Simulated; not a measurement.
# Ga: response to strain

Ga is deformed so: equal xy, yz and zx engineering shear strains of +1 %. What stress and forces result, by LAPW, PAW and all-electron datasets made for the crystal?

Computed with an electronic-structure code (DFT LDA, scalar-relativistic, unless a step's input says otherwise).

**1. The structure to begin with**

Symmetry: I4/mmm, No. 139, tetragonal system. Conventional cell: a = 2.808 Å, b = 2.808 Å, c = 4.458 Å, α = 90.00°, β = 90.00°, γ = 90.00°. Around Ga (site symmetry 4/mmm) lie 12 Ga at 2.81 to 2.99 Å.

Structure file:

```cif
data_structure
_symmetry_space_group_name_H-M 'P 1'
_symmetry_Int_Tables_number 1
_cell_length_a 2.9851
_cell_length_b 2.9851
_cell_length_c 2.9851
_cell_angle_alpha 123.888
_cell_angle_beta 123.888
_cell_angle_gamma 83.388
_cell_volume 17.58
loop_
_atom_site_label
_atom_site_type_symbol
_atom_site_fract_x
_atom_site_fract_y
_atom_site_fract_z
_atom_site_occupancy
Ga1 Ga 0.00000 0.00000 0.00000 1
```

**2. The deformed structure**

Space group I4/mmm before, C2/m after.

**3. Full-potential LAPW**

input.yaml reads:

```yaml
crystal:
  lattice:
    - [-1.385835, 1.408125, 2.229]
    - [1.408125, -1.385835, 2.229]
    - [1.399875, 1.399875, -2.21496]
  atoms:
    - { symbol: Ga, position: [0.0, 0.0, 0.0] }
kpoints:
  mp_grid: { grid: [14, 14, 16] }
  band_path:
    path:
      - [0.0, 0.0, 0.0]
      - [0.5, 0.5, -0.5]
      - [0.7986620821, 0.2013379179, -0.5]
      - [0.2013379179, -0.2013379179, -0.5]
      - [0.0, 0.0, -0.5]
      - [0.0, 0.0, 0.0]
      - [0.5, -0.5, 0.0]
      - [0.5, 0.0, -0.5]
      - [0.0, 0.0, 0.0]
    npoints: 5
scf:
  occupations: { method: fermi_dirac, width: 0.05 }
hamiltonian:
  xc: lda
  pseudopotentials: { kind: all_electron, lapw: { basis_error: 0.00025 } }
output:
  forces: true
  stress: true
  eigenvalues: true
```

On the command line:

```
dft run input.yaml --threads 1 --pin off --max-ram 3072MiB --backend cpu --events-out ev --progress --plain --runs-dir out
```

The program printed, shortened:

```text
LAPW: plane waves up to 8.391 Å⁻¹, error target 2.5e-4 eV per atom; small_component_spin mean_spin; Ga in spheres of 1.404 Å, 21 of its electrons in bands, Dirac shells []
[...]
Pseudopotentials: kind: all_electron
Pseudopotential: Ga, LAPW, valence charge 21, Koelling and Harmon's equation, gaussian nucleus
Functional definition: SPW92
[...]
Crystal: 1 atoms, lattice volume = 17.574 Å³
Basis set: ecut = 268.2872395451085 eV, 169 PW (Γ), exchange–correlation at level 2
Bands: 15, of which v1, the nominal top of the filled ones, is band 11 counted from 1 (10 counted from 0)
Symmetry: 4 space group operations
Space group: C2/m (ITA 12), of the structure as read, at distance tolerance 2.6e-5 Å
k-points: 849 of 3136
[...]
SCF iter   1: F=—  HF=-52823.919741 eV  |F-HF|=—  |Δ(HF+E_count)|=         —  Δρ=9.12e-3  dr2=8.26e-3  ethr=3.91e-5  ⟨swp⟩=3.3  Hψ=89546  notcnv=0
[...]
SCF iter   6: F=-52823.875765 eV  HF=-52823.875765 eV  |F-HF|=1.37e-8  |Δ(HF+E_count)|=   1.89e-6  Δρ=1.20e-5  dr2=1.71e-8  ethr=1.31e-8  ⟨swp⟩=2.0  Hψ=36122  notcnv=0
[...]
NSCF: frozen V_eff on 41 k-points
SCF converged after 6 iterations
Free energy (F): -52823.875765 eV
[...]
E sigma→0 (E₀):  -52823.874477 eV
Entropy (-TS):   -0.002576 eV (-2.576 meV/atom)
Fermi energy:    12.551289 eV
[...]
--- Forces (eV/Å), atoms counted from 1 ---
  atom   1  Ga     0.00000000     0.00000000     0.00000000
[...]
--- Stress (GPa, compression-positive) ---
       -1.574262      -0.176929       0.174303
       -0.176929      -1.574262       0.174303
        0.174303       0.174303      -1.766929
  P = ⅓ Tr σ = -1.6385 GPa (-16.385 kbar)
--- Band table (eV; the first three rows and the last of 849) ---
  k-point 0: bands = ["-130.3083", "-81.5379", "-81.5215", "-81.5215", "-2.5427", "-2.4122", "-2.4058", "-2.3834", "-2.2453", "0.9552", "25.2587", "25.4008", "25.6380", "28.7986", "29.1749"]
[...]
```

It took 30 s on 1 thread of Intel Xeon 6975P-C (Granite Rapids), shared host; peak memory 0.86 GiB.

Read from it: pressure -1.64 GPa; no gap.

**4. Frozen-core PAW**

input.yaml reads:

```yaml
crystal:
  lattice:
    - [-1.385835, 1.408125, 2.229]
    - [1.408125, -1.385835, 2.229]
    - [1.399875, 1.399875, -2.21496]
  atoms:
    - { symbol: Ga, position: [0.0, 0.0, 0.0] }
kpoints:
  mp_grid: { grid: [14, 14, 16] }
scf:
  occupations: { method: fermi_dirac, width: 0.05 }
hamiltonian:
  xc: lda
  pseudopotentials: { kind: paw }
output:
  forces: true
  stress: true
  eigenvalues: true
  efg: { contact_densities: true }
```

On the command line:

```
dft run input.yaml --threads 1 --pin off --max-ram 3072MiB --backend cpu --events-out ev --progress --plain --runs-dir out
```

The program printed, shortened:

```text
[...]
Pseudopotentials: kind: paw
Pseudopotential: Ga, paw, valence charge 13, recommended cutoff 420 eV (normal)
[... 1 set-up line as earlier in the session ...]
[...]
Crystal: 1 atoms, lattice volume = 17.574 Å³
Basis set: ecut = 420 eV, 341 PW (Γ)
Bands: 11, of which v1, the nominal top of the filled ones, is band 7 counted from 1 (6 counted from 0)
[... 2 set-up lines as earlier in the session ...]
k-points: 849 of 3136
[...]
SCF iter   1: F=—  HF=-3706.935643 eV  |F-HF|=—  |Δ(HF+E_count)|=         —  Δρ=5.81e-3  dr2=2.04e-3  ethr=1.77e-3  ⟨swp⟩=5.2  Hψ=56627  notcnv=0
[...]
SCF iter   6: F=-3706.934715 eV  HF=-3706.934715 eV  |F-HF|=5.82e-11  |Δ(HF+E_count)|=   3.39e-9  Δρ=1.29e-6  dr2=1.08e-10  ethr=3.70e-11  ⟨swp⟩=2.9  Hψ=31001  notcnv=0
[...]
SCF converged after 6 iterations
Free energy (F): -3706.934715 eV
[...]
E sigma→0 (E₀):  -3706.933428 eV
Entropy (-TS):   -0.002574 eV (-2.574 meV/atom)
Fermi energy:    10.337553 eV
[...]
--- Forces (eV/Å), atoms counted from 1 ---
  atom   1  Ga     0.00000000     0.00000000     0.00000000
[...]
--- Stress (GPa, compression-positive) ---
       -1.619889      -0.174915       0.173999
       -0.174915      -1.619889       0.173999
        0.173999       0.173999      -1.809527
  P = ⅓ Tr σ = -1.6831 GPa (-16.831 kbar)
--- PAW observables at the nuclei: V_zz in 10²¹ V/m², potentials from the cell's mean, atoms counted from 1 ---
  atom   1  Ga V_zz =    +2.220492   η = 0.0312   by run symmetry: allowed
            electrostatic potential = -4134.086983 V   contact ρ = 186495.901394 e/Å³
--- Band table (eV; the first three rows and the last of 849) ---
  k-point 0: bands = ["-4.7716", "-4.6419", "-4.6355", "-4.6134", "-4.4748", "-1.2557", "23.0407", "23.1826", "23.4195", "26.5852", "26.9544"]
[...]
```

Wall time 4.9 s (1 thread of Intel Xeon 6975P-C (Granite Rapids), shared host); peak memory 0.5 GiB.

This run gives: pressure -1.68 GPa; no gap; Vzz Ga 2.22 (η = 0.03) (10²¹ V/m²).

**5. All-electron PAW on datasets made for the crystal**

Edit input.yaml of step 4 so:

```diff
@@ -13,3 +13,3 @@
   xc: lda
-  pseudopotentials: { kind: paw }
+  pseudopotentials: { kind: all_electron, datasets: crystal }
 output:
```

On the command line:

```
dft run input.yaml --threads 1 --pin off --max-ram 3072MiB --backend cpu --events-out ev --progress --plain --runs-dir out
```

The program printed, shortened:

```text
[...]
[... 1 set-up line as earlier in the session ...]
Pseudopotential: Ga, paw, valence charge 13, recommended cutoff 240 eV (normal), Koelling and Harmon's equation, gaussian nucleus
[... 1 set-up line as earlier in the session ...]
[...]
Crystal: 1 atoms, lattice volume = 17.574 Å³
Basis set: ecut = 240 eV, 149 PW (Γ)
Bands: 11, of which v1, the nominal top of the filled ones, is band 7 counted from 1 (6 counted from 0)
[... 2 set-up lines as earlier in the session ...]
k-points: 849 of 3136
[...]
SCF iter   1: F=—  HF=-52823.888608 eV  |F-HF|=—  |Δ(HF+E_count)|=         —  Δρ=1.60e-2  dr2=4.78e-2  ethr=3.68e-4  ⟨swp⟩=3.5  Hψ=53569  notcnv=0
[...]
SCF iter   9: F=-52823.875787 eV  HF=-52823.875787 eV  |F-HF|=7.28e-11  |Δ(HF+E_count)|=   6.38e-9  Δρ=1.50e-7  dr2=3.53e-12  ethr=1.23e-11  ⟨swp⟩=3.0  Hψ=20505  notcnv=0
[...]
In the spheres:  the bands' charges fall short by 9.6e-6 e at most (sound up to 1e-3)
Fermi energy:    12.551233 eV
[...]
  The terms above E_closure are by the made datasets' own strengths, without shells solved beside the bands.
--- Forces (eV/Å), atoms counted from 1 ---
  atom   1  Ga     0.00000000     0.00000000     0.00000000
[...]
--- Stress (GPa, compression-positive) ---
       -1.573007      -0.176910       0.174286
       -0.176910      -1.573007       0.174286
        0.174286       0.174286      -1.766546
  P = ⅓ Tr σ = -1.6375 GPa (-16.375 kbar)
--- PAW observables at the nuclei: V_zz in 10²¹ V/m², potentials from the cell's mean, atoms counted from 1 ---
  atom   1  Ga V_zz =    +2.224125   η = 0.0317   by run symmetry: allowed
            electrostatic potential = -4130.660781 V   contact ρ = 186562.521922 e/Å³
--- Band table (eV; the first three rows and the last of 849) ---
  k-point 0: bands = ["-2.5433", "-2.4124", "-2.4059", "-2.3834", "-2.2460", "0.9551", "25.2587", "25.4007", "25.6379"]
[...]
```

Run time: 23 s. Hardware: 1 thread of Intel Xeon 6975P-C (Granite Rapids), shared host; peak memory 0.65 GiB.

This run gives: pressure -1.64 GPa; no gap; Vzz Ga 2.22 (η = 0.03) (10²¹ V/m²).

**6. Side by side**

Stress (GPa, compression positive):

```csv
method,xx,yy,zz,yz,xz,xy
LAPW,-1.57,-1.57,-1.77,0.17,0.17,-0.18
PAW,-1.62,-1.62,-1.81,0.17,0.17,-0.17
crystal datasets,-1.57,-1.57,-1.77,0.17,0.17,-0.18
```

| method | pressure (GPa) | Vzz Ga (10²¹ V/m²) | SCF cycles, all passes |
| --- | --- | --- | --- |
| LAPW | -1.64 | – | 6 |
| PAW | -1.68 | 2.22 | 6 |
| crystal datasets | -1.64 | 2.22 | 9 |

**7. What came out**

| quantity | value |
| --- | --- |
| pressure | LAPW -1.64, PAW -1.68, crystal datasets -1.64 GPa |
| largest shear or deviatoric stress (LAPW) | 0.18 GPa |

The largest part of the stress beyond the pressure is 0.18 GPa in size. No run of the undeformed cell stands beside it, so the pressure holds what the given cell had before the change. PAW: stress within 0.05 GPa of LAPW. Crystal datasets: stress within 0.01 GPa of LAPW.
